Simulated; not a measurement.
**C2H3F3O2Si: a few steps of dynamics**

Aim: follow C2H3F3O2Si for 50 steps with a Langevin thermostat (300 K) and see how far bonds stretch and how energy moves between motion and potential.

The runs use an electronic-structure code, Gaussian basis; PBE/def2-SVP with D3(BJ) dispersion.

**1. The geometry**

The structure was relaxed beforehand with PBE0-D4 in a triple-zeta def2 set.

SMILES `CC(=O)O[Si](F)(F)F`, 11 atoms, charge 0, spin multiplicity 1.

Atoms are counted from 1 here; the program's logs count them from 0.

Bond lengths: C1–C2 1.489 Å, C1–H9 1.092 Å, C1–H10 1.087 Å, C1–H11 1.092 Å, C2–O3 1.196 Å, C2–O4 1.364 Å, O4–Si5 1.638 Å, Si5–F6 1.564 Å, Si5–F7 1.564 Å, Si5–F8 1.566 Å. Angles: C2–C1–H9 109.5°, C2–C1–H10 109.8°, C2–C1–H11 109.5°, H9–C1–H10 110.4°, H9–C1–H11 107.2°, H10–C1–H11 110.4°, C1–C2–O3 126.9°, C1–C2–O4 112.0°, O3–C2–O4 121.2°, C2–O4–Si5 120.1°, O4–Si5–F6 112.3°, O4–Si5–F7 112.3°, O4–Si5–F8 105.2°, F6–Si5–F7 110.1°, F6–Si5–F8 108.3°, F7–Si5–F8 108.3°.

**2. Dynamics**

The input, in.yaml:

```yaml
crystal:
  periodic: [false, false, false]
  atoms:
    - {symbol: C, position_ang: [1.088818, -1.475498, 0.752234]}
    - {symbol: C, position_ang: [0.697342, -0.183748, 0.122595]}
    - {symbol: O, position_ang: [1.430846, 0.684408, -0.248868]}
    - {symbol: O, position_ang: [-0.655775, -0.066295, -0.003386]}
    - {symbol: Si, position_ang: [-1.303621, 1.281226, -0.673436]}
    - {symbol: F, position_ang: [-0.983665, 2.568864, 0.154117]}
    - {symbol: F, position_ang: [-0.863860, 1.474930, -2.161489]}
    - {symbol: F, position_ang: [-2.852697, 1.051240, -0.644922]}
    - {symbol: H, position_ang: [0.623946, -1.557621, 1.736664]}
    - {symbol: H, position_ang: [2.170545, -1.530495, 0.838738]}
    - {symbol: H, position_ang: [0.713522, -2.304010, 0.148253]}
basis:
  gaussian: {orbitals: def2-SVP}
hamiltonian: {xc: {name: PBE}, dispersion: d3bj}
md: {timestep: 0.5 fs, n_steps: 50, ensemble: nvt_langevin, temperature: 300, initial_velocities: maxwell_boltzmann, friction: 0.01, seed: 273}
```

Started as:

```sh
dft run in.yaml --threads 4 --pin off --events-out ev --progress --plain --max-ram 11315MiB
```

Output:

```text
Functional definition: PBE
  name "PBE"
  cite "Perdew, Burke & Ernzerhof, Phys. Rev. Lett. 77, 3865 (1996) doi:10.1103/PhysRevLett.77.3865"
  parent pbe
  parameter kappa = 0.804
  parameter beta = 0.06672455060314922
  exchange = pbe_x(kappa = kappa, mu = beta*pi^2/3)
  correlation = pbe_c(beta = beta)
1416 factors; their error is unknown
mean field evaluation 1: about -22207.6217 eV, gradient 8.2e1 eV
mean field evaluation 2: about -22186.1050 eV, gradient 1.4e2 eV
mean field evaluation 4: about -22219.3767 eV, gradient 8.6e0 eV
mean field evaluation 8: about -22219.5016 eV, gradient 3.2e-1 eV
mean field evaluation 16: about -22219.4148 eV, gradient 3.1e-4 eV
mean field -22219.41483461 eV, -816.5484343115 hartree, gradient 5.9e-5 eV, S^2 0.000000; 0 other end points of the search recorded, 0 dependent functions left out
the calculation of the forces begins
reference -22219.41486956 eV, -816.5484355962 hartree; 36, 36 occupied and 95, 95 virtual orbitals, 1416 factors
md step     0: t =     0.00 fs  T =   272.7 K  F+E_penalty+E_count = -22219.64126216 eV  E_kin = 0.387780 eV  (29 SCF iters)
these checks for a lower state are left out or cut short: starts, cluster_reference, orbital_swaps, neighbouring_geometries, increment
1416 factors; their error is unknown
mean field -22219.39488387 eV, -816.5477011356 hartree, gradient 1.2e-5 eV, S^2 0.000000; 0 other end points of the search recorded, 0 dependent functions left out
the calculation of the forces begins
reference -22219.39491884 eV, -816.5477024206 hartree; 36, 36 occupied and 95, 95 virtual orbitals, 1416 factors
md step     1: t =     0.50 fs  T =   252.2 K  F+E_penalty+E_count = -22219.62138825 eV  E_kin = 0.358561 eV  (33 SCF iters)
these checks for a lower state are left out or cut short: starts, cluster_reference, orbital_swaps, neighbouring_geometries, increment
1416 factors; their error is unknown
mean field evaluation 32: about -22219.3748 eV, gradient 1.2e-5 eV
mean field -22219.37478050 eV, -816.5469623501 hartree, gradient 1.2e-5 eV, S^2 0.000000; 0 other end points of the search recorded, 0 dependent functions left out
the calculation of the forces begins
reference -22219.37481548 eV, -816.5469636355 hartree; 36, 36 occupied and 95, 95 virtual orbitals, 1416 factors
md step     2: t =     1.00 fs  T =   222.9 K  F+E_penalty+E_count = -22219.60133454 eV  E_kin = 0.316934 eV  (33 SCF iters)
[... from here on, the SCF cycles and remarks between the steps are left out ...]
md step     3: t =     1.50 fs  T =   220.6 K  F+E_penalty+E_count = -22219.58222527 eV  E_kin = 0.313633 eV  (33 SCF iters)
md step     4: t =     2.00 fs  T =   202.5 K  F+E_penalty+E_count = -22219.56681878 eV  E_kin = 0.287967 eV  (33 SCF iters)
md step     5: t =     2.50 fs  T =   186.9 K  F+E_penalty+E_count = -22219.55599752 eV  E_kin = 0.265677 eV  (33 SCF iters)
md step     6: t =     3.00 fs  T =   196.5 K  F+E_penalty+E_count = -22219.54708355 eV  E_kin = 0.279416 eV  (34 SCF iters)
md step     7: t =     3.50 fs  T =   185.1 K  F+E_penalty+E_count = -22219.53773706 eV  E_kin = 0.263163 eV  (34 SCF iters)
md step     8: t =     4.00 fs  T =   180.9 K  F+E_penalty+E_count = -22219.52779799 eV  E_kin = 0.257211 eV  (33 SCF iters)
md step     9: t =     4.50 fs  T =   172.0 K  F+E_penalty+E_count = -22219.51734204 eV  E_kin = 0.244563 eV  (33 SCF iters)
md step    10: t =     5.00 fs  T =   167.4 K  F+E_penalty+E_count = -22219.50646396 eV  E_kin = 0.238001 eV  (34 SCF iters)
md step    11: t =     5.50 fs  T =   158.3 K  F+E_penalty+E_count = -22219.49645056 eV  E_kin = 0.225120 eV  (33 SCF iters)
md step    12: t =     6.00 fs  T =   151.0 K  F+E_penalty+E_count = -22219.48908710 eV  E_kin = 0.214704 eV  (33 SCF iters)
md step    13: t =     6.50 fs  T =   139.9 K  F+E_penalty+E_count = -22219.48553075 eV  E_kin = 0.198876 eV  (33 SCF iters)
md step    14: t =     7.00 fs  T =   140.0 K  F+E_penalty+E_count = -22219.48747709 eV  E_kin = 0.198997 eV  (34 SCF iters)
md step    15: t =     7.50 fs  T =   149.6 K  F+E_penalty+E_count = -22219.49685149 eV  E_kin = 0.212661 eV  (33 SCF iters)
md step    16: t =     8.00 fs  T =   148.6 K  F+E_penalty+E_count = -22219.51346069 eV  E_kin = 0.211318 eV  (33 SCF iters)
md step    17: t =     8.50 fs  T =   165.4 K  F+E_penalty+E_count = -22219.53508895 eV  E_kin = 0.235229 eV  (30 SCF iters)
md step    18: t =     9.00 fs  T =   179.5 K  F+E_penalty+E_count = -22219.55883661 eV  E_kin = 0.255262 eV  (34 SCF iters)
md step    19: t =     9.50 fs  T =   188.5 K  F+E_penalty+E_count = -22219.58240270 eV  E_kin = 0.267978 eV  (34 SCF iters)
md step    20: t =    10.00 fs  T =   199.5 K  F+E_penalty+E_count = -22219.60329634 eV  E_kin = 0.283608 eV  (34 SCF iters)
md step    21: t =    10.50 fs  T =   194.4 K  F+E_penalty+E_count = -22219.61894039 eV  E_kin = 0.276353 eV  (35 SCF iters)
md step    22: t =    11.00 fs  T =   207.3 K  F+E_penalty+E_count = -22219.62985591 eV  E_kin = 0.294682 eV  (34 SCF iters)
md step    23: t =    11.50 fs  T =   216.4 K  F+E_penalty+E_count = -22219.63702169 eV  E_kin = 0.307677 eV  (34 SCF iters)
md step    24: t =    12.00 fs  T =   215.9 K  F+E_penalty+E_count = -22219.64208258 eV  E_kin = 0.307049 eV  (34 SCF iters)
md step    25: t =    12.50 fs  T =   238.5 K  F+E_penalty+E_count = -22219.64828403 eV  E_kin = 0.339051 eV  (34 SCF iters)
md step    26: t =    13.00 fs  T =   243.8 K  F+E_penalty+E_count = -22219.65673804 eV  E_kin = 0.346694 eV  (33 SCF iters)
md step    27: t =    13.50 fs  T =   244.4 K  F+E_penalty+E_count = -22219.66609794 eV  E_kin = 0.347506 eV  (34 SCF iters)
md step    28: t =    14.00 fs  T =   275.3 K  F+E_penalty+E_count = -22219.67584565 eV  E_kin = 0.391495 eV  (34 SCF iters)
md step    29: t =    14.50 fs  T =   264.5 K  F+E_penalty+E_count = -22219.68381195 eV  E_kin = 0.376141 eV  (34 SCF iters)
md step    30: t =    15.00 fs  T =   278.0 K  F+E_penalty+E_count = -22219.68795985 eV  E_kin = 0.395348 eV  (34 SCF iters)
md step    31: t =    15.50 fs  T =   268.9 K  F+E_penalty+E_count = -22219.68770480 eV  E_kin = 0.382404 eV  (35 SCF iters)
md step    32: t =    16.00 fs  T =   256.1 K  F+E_penalty+E_count = -22219.68341901 eV  E_kin = 0.364110 eV  (34 SCF iters)
md step    33: t =    16.50 fs  T =   249.5 K  F+E_penalty+E_count = -22219.67554800 eV  E_kin = 0.354702 eV  (35 SCF iters)
md step    34: t =    17.00 fs  T =   232.1 K  F+E_penalty+E_count = -22219.66499127 eV  E_kin = 0.330079 eV  (34 SCF iters)
md step    35: t =    17.50 fs  T =   243.5 K  F+E_penalty+E_count = -22219.65344168 eV  E_kin = 0.346243 eV  (31 SCF iters)
md step    36: t =    18.00 fs  T =   231.6 K  F+E_penalty+E_count = -22219.64185921 eV  E_kin = 0.329242 eV  (35 SCF iters)
md step    37: t =    18.50 fs  T =   218.0 K  F+E_penalty+E_count = -22219.63119693 eV  E_kin = 0.309918 eV  (34 SCF iters)
md step    38: t =    19.00 fs  T =   202.1 K  F+E_penalty+E_count = -22219.62199742 eV  E_kin = 0.287402 eV  (34 SCF iters)
md step    39: t =    19.50 fs  T =   199.8 K  F+E_penalty+E_count = -22219.61438837 eV  E_kin = 0.284121 eV  (34 SCF iters)
md step    40: t =    20.00 fs  T =   200.5 K  F+E_penalty+E_count = -22219.60700158 eV  E_kin = 0.285073 eV  (34 SCF iters)
md step    41: t =    20.50 fs  T =   198.3 K  F+E_penalty+E_count = -22219.59956606 eV  E_kin = 0.281998 eV  (34 SCF iters)
md step    42: t =    21.00 fs  T =   199.1 K  F+E_penalty+E_count = -22219.59131728 eV  E_kin = 0.283066 eV  (34 SCF iters)
md step    43: t =    21.50 fs  T =   190.5 K  F+E_penalty+E_count = -22219.58089180 eV  E_kin = 0.270861 eV  (34 SCF iters)
md step    44: t =    22.00 fs  T =   173.2 K  F+E_penalty+E_count = -22219.56884766 eV  E_kin = 0.246215 eV  (34 SCF iters)
md step    45: t =    22.50 fs  T =   164.5 K  F+E_penalty+E_count = -22219.55661460 eV  E_kin = 0.233861 eV  (33 SCF iters)
md step    46: t =    23.00 fs  T =   157.2 K  F+E_penalty+E_count = -22219.54555666 eV  E_kin = 0.223460 eV  (33 SCF iters)
md step    47: t =    23.50 fs  T =   160.3 K  F+E_penalty+E_count = -22219.53641777 eV  E_kin = 0.227862 eV  (33 SCF iters)
md step    48: t =    24.00 fs  T =   165.6 K  F+E_penalty+E_count = -22219.52942429 eV  E_kin = 0.235426 eV  (33 SCF iters)
md step    49: t =    24.50 fs  T =   154.3 K  F+E_penalty+E_count = -22219.52529561 eV  E_kin = 0.219393 eV  (33 SCF iters)
these checks for a lower state are left out or cut short: starts, cluster_reference, orbital_swaps, neighbouring_geometries, increment
1416 factors; their error is unknown
mean field -22219.30216578 eV, -816.5442938086 hartree, gradient 1.6e-5 eV, S^2 0.000000; 0 other end points of the search recorded, 0 dependent functions left out
the calculation of the forces begins
reference -22219.30220002 eV, -816.5442950667 hartree; 36, 36 occupied and 95, 95 virtual orbitals, 1416 factors
1416 factors; their error is unknown
mean field evaluation 416: about -22219.3852 eV, gradient 1.2e0 eV
mean field -22219.30216578 eV, -816.5442938086 hartree, gradient 1.6e-5 eV, S^2 0.000000; 1 other end points of the search recorded, 0 dependent functions left out
the calculation of the forces begins
reference -22219.30220002 eV, -816.5442950667 hartree; 36, 36 occupied and 95, 95 virtual orbitals, 1416 factors
md step    50: t =    25.00 fs  T =   160.7 K  F+E_penalty+E_count = -22219.52481230 eV  E_kin = 0.228510 eV  (31 SCF iters)
Total energy: -22219.52484654 eV, -816.5524771753 hartree
Atom 0 at     1.016258    -1.518263     0.811129 Å, force     0.216795     0.422017     0.078363 eV/Å
Atom 1 at     0.756771    -0.195284     0.159083 Å, force     0.004094    -0.125104    -0.525590 eV/Å
Atom 2 at     1.480547     0.701693    -0.215979 Å, force     0.396742    -0.154281     0.171611 eV/Å
Atom 3 at    -0.586451    -0.120331     0.008453 Å, force    -1.814959     1.532375    -0.997291 eV/Å
Atom 4 at    -1.277698     1.298680    -0.738306 Å, force    -0.111918    -0.209625     0.605083 eV/Å
Atom 5 at    -0.972120     2.619585     0.192079 Å, force    -0.133974    -0.954304    -0.963904 eV/Å
Atom 6 at    -0.901266     1.488410    -2.324516 Å, force    -0.139284    -0.092721     1.337062 eV/Å
Atom 7 at    -2.895372     1.042803    -0.657318 Å, force     1.091595     0.120235    -0.123313 eV/Å
Atom 8 at     0.719241    -1.353783     1.851645 Å, force    -0.155823    -0.249011     0.559713 eV/Å
Atom 9 at     2.048697    -1.834894     0.787899 Å, force     0.852148    -0.081059    -0.084734 eV/Å
Atom 10 at     0.363203    -2.279809     0.372336 Å, force    -0.205416    -0.208521    -0.056997 eV/Å
Dipole moment:     0.042755    -0.511081     0.225820 e Å
```

Wall time 75 s (4 threads of Arm Neoverse V2, shared host).

**3. The trajectory**

Every 4 steps, with energies from the start:

```csv
time (fs),T (K),potential (meV),O4–Si5 (Å)
0.0,273,0.0,1.638
2.0,203,74.4,1.612
4.0,181,113.5,1.593
6.0,151,152.2,1.587
8.0,149,127.8,1.593
10.0,199,38.0,1.608
12.0,216,-0.8,1.630
14.0,275,-34.6,1.658
16.0,256,-42.2,1.687
18.0,232,-0.6,1.711
20.0,200,34.3,1.733
22.0,173,72.4,1.747
24.0,166,111.8,1.749
```

Positions (Å) and forces (eV/Å) at 25.0 fs:

```xyz
11

C     1.016   -1.518    0.811    0.217    0.422    0.078
C     0.757   -0.195    0.159    0.004   -0.125   -0.526
O     1.481    0.702   -0.216    0.397   -0.154    0.172
O    -0.586   -0.120    0.008   -1.815    1.532   -0.997
Si   -1.278    1.299   -0.738   -0.112   -0.210    0.605
F    -0.972    2.620    0.192   -0.134   -0.954   -0.964
F    -0.901    1.488   -2.325   -0.139   -0.093    1.337
F    -2.895    1.043   -0.657    1.092    0.120   -0.123
H     0.719   -1.354    1.852   -0.156   -0.249    0.560
H     2.049   -1.835    0.788    0.852   -0.081   -0.085
H     0.363   -2.280    0.372   -0.205   -0.209   -0.057
```

**4. Results**

| quantity | value |
| --- | --- |
| length | 50 steps of 0.5 fs |
| temperature, first and last frame | 273, 161 K |
| temperature, second half | mean 214 K, from 154 to 278 K |
| swing of the potential | 202 meV |
| range of O4–Si5 | 1.587 to 1.749 Å |

**Reading.** From 273 K at the start the temperature swings between 140 and 278 K: with 11 atoms it has no steady value yet; energy flows between kinetic and potential parts, and any thermostat adds or takes heat. O4–Si5 swings most, by 0.16 Å; no bond breaks. A run of 25 fs gives no averages.
